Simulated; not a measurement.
# NaTl: stress in a strained cell, part 2 of 2

NaTl is deformed so: zz strain of -1 %. What stress and forces result, by LAPW, PAW and all-electron datasets made for the crystal?

DFT PBEsol; a database cell (COD). «Crystal datasets» are all-electron PAW datasets made for this crystal.

## Step 5: All-electron PAW on datasets made for the crystal

Input file input.yaml:

```yaml
crystal:
  lattice:
    - [0.0, 3.7353, 3.697947]
    - [3.7353, 0.0, 3.697947]
    - [3.7353, 3.7353, 0.0]
  atoms:
    - { symbol: Na, position: [0.5, 0.5, 0.5] }
    - { symbol: Na, position: [0.75, 0.75, 0.75] }
    - { symbol: Tl, position: [0.0, 0.0, 0.0] }
    - { symbol: Tl, position: [0.25, 0.25, 0.25] }
kpoints:
  mp_grid: { grid: [10, 10, 10] }
scf:
  occupations: { method: fermi_dirac, width: 0.05 }
hamiltonian:
  xc: pbesol
  pseudopotentials: { kind: all_electron, datasets: crystal }
output:
  forces: true
  stress: true
  eigenvalues: true
  efg: { contact_densities: true }
```

Run with:

```console
$ dft run input.yaml --threads 1 --pin off --max-ram 4096MiB --backend cpu --events-out ev --progress --plain --runs-dir out
```

The log of the run:

```text
hamiltonian.pseudopotentials.datasets: crystal makes datasets for this crystal and solves the spheres of its atoms anew in each pass: cutoff 240.0 eV, the density's 960.0 eV; for an error of 0.50 meV an atom under PBE, 2.0 meV for the cell; an energy difference from a run of another recipe may be off by several times the error for the cell, under r2SCAN by more, where some 0.1 meV an atom stays at smaller errors; Na in spheres of 1.376 Å, 9 of its electrons in bands; Tl in spheres of 1.376 Å, 13 of its electrons in bands
Tl: output.efg is read without spin–orbit coupling, which moves field gradients at and beside such atoms by some per cent and up to a factor of two; PAW files take it under magnetization.noncollinear and magnetization.spin_orbit
Engine: dft
Pseudopotentials: kind: all_electron
Pseudopotential: Na, paw, valence charge 9, recommended cutoff 240 eV (normal), Koelling and Harmon's equation, gaussian nucleus
Pseudopotential: Tl, paw, valence charge 13, recommended cutoff 240 eV (normal), Koelling and Harmon's equation, gaussian nucleus
Functional definition: PBEsol
  exchange = pbesol_x
  correlation = pbesol_c
Crystal: 4 atoms, lattice volume = 103.191 Å³
Basis set: ecut = 240 eV, 893 PW (Γ), exchange–correlation on 54×54×54 points (8 copies of the dense FFT grid, shifted against one another)
Bands: 27, of which v1, the nominal top of the filled ones, is band 22 counted from 1 (21 counted from 0)
Symmetry: 16 space group operations
Space group: I41/amd (ITA 141), of the structure as read, at distance tolerance 4.7e-5 Å
k-points: 102 of 1000
Non-local potential: Na, projectors of the file, l = 0: 2, l = 1: 2
Non-local potential: Tl, projectors of the file, l = 0: 1, l = 1: 1, l = 2: 2
PAW form: soft (Blöchl's): semilocal exchange-correlation on the pseudo side does not see the compensation charge
PAW one-centre angular grid: Na, 110 points (default); XC on its mesh's 2019 points in the sphere
PAW one-centre angular grid: Tl, 590 points (default); XC on its mesh's 1811 points in the sphere
Initial density: superposition of atomic densities (neutral atoms: chi_scale 0, normalization atom)
Initial wavefunctions: pseudopotential atomic-orbital guess
Functional: x = pbesol(κ = 0.804, μ = 0.12345679012345678), c = pbesol(β = 0.046)
iter 1 solved again at ethr=1.40e-3 eV; its pass at ethr=1.00e-1 eV (dr2=6.14e-1 eV) is discarded
SCF iter   1: F=—  HF=-1110075.373877 eV  |F-HF|=—  |Δ(HF+E_count)|=         —  Δρ=2.03e-2  dr2=5.70e-1  ethr=1.40e-3  ⟨swp⟩=3.4  Hψ=13681  notcnv=0
preconditioner: auto → Kerker (q_TF=auto, 2.367 Å⁻¹)  [metal: Δε(μ)=0.042 eV  Ē_g=12.082 eV  σ=0.050 eV  W_gap=0.20  n_scr=14 (ndim 8)  ℏωp=19.3 eV  f_vac=0.000  D(μ)=1.06/eV (n_scr^D=0)]
SCF iter   2: F=—  HF=-1110075.250698 eV  |F-HF|=—  |Δ(HF+E_count)|=   1.23e-1  Δρ=1.30e-2  dr2=2.57e-1  ethr=1.29e-3  ⟨swp⟩=2.1  Hψ=6643  notcnv=0  defer=3
SCF iter   3: F=—  HF=-1110075.160414 eV  |F-HF|=—  |Δ(HF+E_count)|=   9.03e-2  Δρ=3.35e-3  dr2=2.65e-2  ethr=5.84e-4  ⟨swp⟩=3.1  Hψ=5905  notcnv=0  defer=5
SCF iter   4: F=—  HF=-1110075.166364 eV  |F-HF|=—  |Δ(HF+E_count)|=   5.95e-3  Δρ=1.98e-3  dr2=8.17e-3  ethr=6.02e-5  ⟨swp⟩=3.2  Hψ=6115  notcnv=0  defer=4
SCF iter   5: F=—  HF=-1110075.164585 eV  |F-HF|=—  |Δ(HF+E_count)|=   1.78e-3  Δρ=8.77e-4  dr2=2.36e-3  ethr=1.86e-5  ⟨swp⟩=3.1  Hψ=5873  notcnv=0  defer=6
iter 6 solved again at ethr=4.99e-7 eV; its pass at ethr=5.37e-6 eV (dr2=2.20e-4 eV) is discarded
SCF iter   6: F=—  HF=-1110075.163889 eV  |F-HF|=—  |Δ(HF+E_count)|=   6.96e-4  Δρ=3.29e-4  dr2=2.04e-4  ethr=4.99e-7  ⟨swp⟩=3.1  Hψ=12231  notcnv=0  defer=4
SCF iter   7: F=—  HF=-1110075.163826 eV  |F-HF|=—  |Δ(HF+E_count)|=   6.32e-5  Δρ=1.21e-4  dr2=1.39e-5  ethr=4.63e-7  ⟨swp⟩=3.1  Hψ=5537  notcnv=0  defer=3
SCF iter   8: F=—  HF=-1110075.163820 eV  |F-HF|=—  |Δ(HF+E_count)|=   5.83e-6  Δρ=3.54e-5  dr2=1.75e-6  ethr=3.15e-8  ⟨swp⟩=3.2  Hψ=6793  notcnv=0  defer=3
SCF iter   9: F=-1110075.163819 eV  HF=-1110075.163819 eV  |F-HF|=1.40e-8  |Δ(HF+E_count)|=   1.23e-6  Δρ=5.91e-6  dr2=4.00e-8  ethr=3.97e-9  ⟨swp⟩=3.4  Hψ=5609  notcnv=0  defer=3
SCF 1 converged in 9 iterations: F = -1110075.163818 eV  dr2 = 4.00e-8
  Residual-converged pass: ⟨swp⟩=4.3  Hψ=7599  notcnv=0  max |occ|·‖R‖ = 6.6e-6 eV (tolerance 6.7e-6 eV)  dr2=3.90e-8  dr2_onsite=9.68e-8  max |Δocc| = 5.8e-8
SCF converged after 9 iterations
Free energy (F): -1110075.163818 eV
Harris-Foulkes:  -1110075.163818 eV  (|F-HF|=1.40e-8)
Internal energy: -1110075.154688 eV  (E = F + TS)
E sigma→0 (E₀):  -1110075.159253 eV
Entropy (-TS):   -0.009131 eV (-2.283 meV/atom)
Past the cutoff: the bands carry plane waves up to 1.75 times it, of which those up to 1.5 times it add -0.000441 eV an atom, each by itself; the spheres take 0.000619 eV an atom off the energy for waves past 1.75 times it
By the cutoff:   a pressure is off by up to 0.009 GPa (1.2 times the spheres' own share and the shells' term, over an atom's volume, and 0.004 GPa: a bound that held against runs at twice the plane waves)
Past the cutoffs: a stress includes 0.0021 GPa for waves and charges beyond them, in addition to the slope of what the spheres take
In the spheres:  the bands' charges fall short by 1.1e-6 e at most (sound up to 1e-3)
Fermi energy:    10.511199 eV
--- Per-component energies (eV) ---
  The terms above E_closure are by the made datasets' own strengths, without shells solved beside the bands.
--- Forces (eV/Å), atoms counted from 1 ---
  atom   1  Na     0.00000000    -0.00000000     0.00000000
  atom   2  Na    -0.00000000     0.00000000     0.00000000
  atom   3  Tl     0.00000000     0.00000000     0.00000000
  atom   4  Tl     0.00000000     0.00000000     0.00000000
  max |Σ_I F_I| component: 6.94e-18 eV/Å
--- Stress (GPa, compression-positive) ---
        0.311809       0.000000       0.000000
        0.000000       0.311809       0.000000
        0.000000       0.000000       0.377181
  P = ⅓ Tr σ = 0.3336 GPa (3.336 kbar)
--- PAW observables at the nuclei: V_zz in 10²¹ V/m², potentials from the cell's mean, atoms counted from 1 ---
  atom   1  Na V_zz =    -0.022968   η = 0.0000   by run symmetry: allowed
            electrostatic potential = -979.151884 V   contact ρ = 5880.464265 e/Å³
  atom   2  Na V_zz =    -0.022968   η = 0.0000   by run symmetry: allowed
            electrostatic potential = -979.151884 V   contact ρ = 5880.464265 e/Å³
  atom   3  Tl V_zz =    -0.308210   η = 0.0000   by run symmetry: allowed
            electrostatic potential = -17127.414163 V   contact ρ = 15254209.828050 e/Å³
  atom   4  Tl V_zz =    -0.308210   η = 0.0000   by run symmetry: allowed
            electrostatic potential = -17127.414163 V   contact ρ = 15254209.828050 e/Å³
--- Band table (eV; the first three rows and the last of 102) ---
  k-point 0: bands = ["-42.2817", "-42.2722", "-14.3921", "-14.3921", "-14.3904", "-14.3509", "-14.3509", "-14.3505", "-1.3475", "-1.3421", "-1.3421", "-1.3117", "-1.3089", "-0.9400", "-0.9400", "-0.9337", "-0.8765", "-0.8724", "1.4982", "7.7282", "11.3250", "11.3250", "11.3514", "12.1642", "12.2009"]
  k-point 1: bands = ["-42.2815", "-42.2724", "-14.3926", "-14.3923", "-14.3908", "-14.3510", "-14.3504", "-14.3501", "-1.3602", "-1.3571", "-1.3435", "-1.2920", "-1.2903", "-0.9475", "-0.9474", "-0.9411", "-0.8692", "-0.8669", "1.5778", "7.4641", "10.7455", "11.0685", "11.0883", "12.3384", "12.4712"]
  k-point 2: bands = ["-42.2811", "-42.2729", "-14.3939", "-14.3931", "-14.3914", "-14.3513", "-14.3492", "-14.3488", "-1.3770", "-1.3734", "-1.3428", "-1.2646", "-1.2633", "-0.9630", "-0.9610", "-0.9561", "-0.8576", "-0.8572", "1.8111", "6.7895", "10.0286", "10.6796", "10.7087", "12.8520", "12.8527"]
  k-point 101: bands = ["-42.2769", "-42.2769", "-14.4020", "-14.4020", "-14.3714", "-14.3714", "-14.3415", "-14.3415", "-1.3965", "-1.3965", "-1.3027", "-1.3027", "-1.0877", "-1.0877", "-0.9959", "-0.9959", "-0.8256", "-0.8256", "3.9074", "3.9074", "8.8263", "8.8263", "10.3200", "10.3200", "16.6546"]
```

It took 22 s on 1 thread of AMD EPYC 7R43 (Zen 3), shared host; peak memory 0.8 GiB.

This run gives: pressure 0.33 GPa; no gap; Vzz Na1 -0.02 (η = 0.00), Tl3 -0.31 (η = 0.00) (10²¹ V/m²).

## Step 6: Stress and forces compared

Stress (GPa, compression positive):

| method | xx | yy | zz | yz | xz | xy |
| --- | --- | --- | --- | --- | --- | --- |
| LAPW | 0.31 | 0.31 | 0.38 | 0.00 | 0.00 | 0.00 |
| PAW | 0.31 | 0.31 | 0.38 | 0.00 | 0.00 | 0.00 |
| crystal datasets | 0.31 | 0.31 | 0.38 | 0.00 | 0.00 | 0.00 |

| method | pressure (GPa) | Vzz Na1 (10²¹ V/m²) | Vzz Tl3 (10²¹ V/m²) | SCF cycles, by the record's count |
| --- | --- | --- | --- | --- |
| LAPW | 0.34 | – | – | 10 |
| PAW | 0.34 | -0.02 | -0.31 | 7 |
| crystal datasets | 0.33 | -0.02 | -0.31 | 9 |

## Step 7: What came out

The summary covers parts 1 to 2.

| quantity | value |
| --- | --- |
| pressure | LAPW 0.34, PAW 0.34, crystal datasets 0.33 GPa |
| largest shear or deviatoric stress (LAPW) | 0.04 GPa |

**Reading.** The largest part of the stress beyond the pressure is 0.04 GPa in size, in the zz component; the atoms are carried along and not relaxed. No run of the undeformed cell stands beside it, so pressure and stress hold what the given cell had before the change, as far as its symmetry allows. PAW: stress within 0.01 GPa of LAPW. Crystal datasets: stress within 0.01 GPa of LAPW. Spin-orbit coupling is left out, though the cell holds Tl; in elements this heavy it can shift bands and gaps by tenths of an eV.
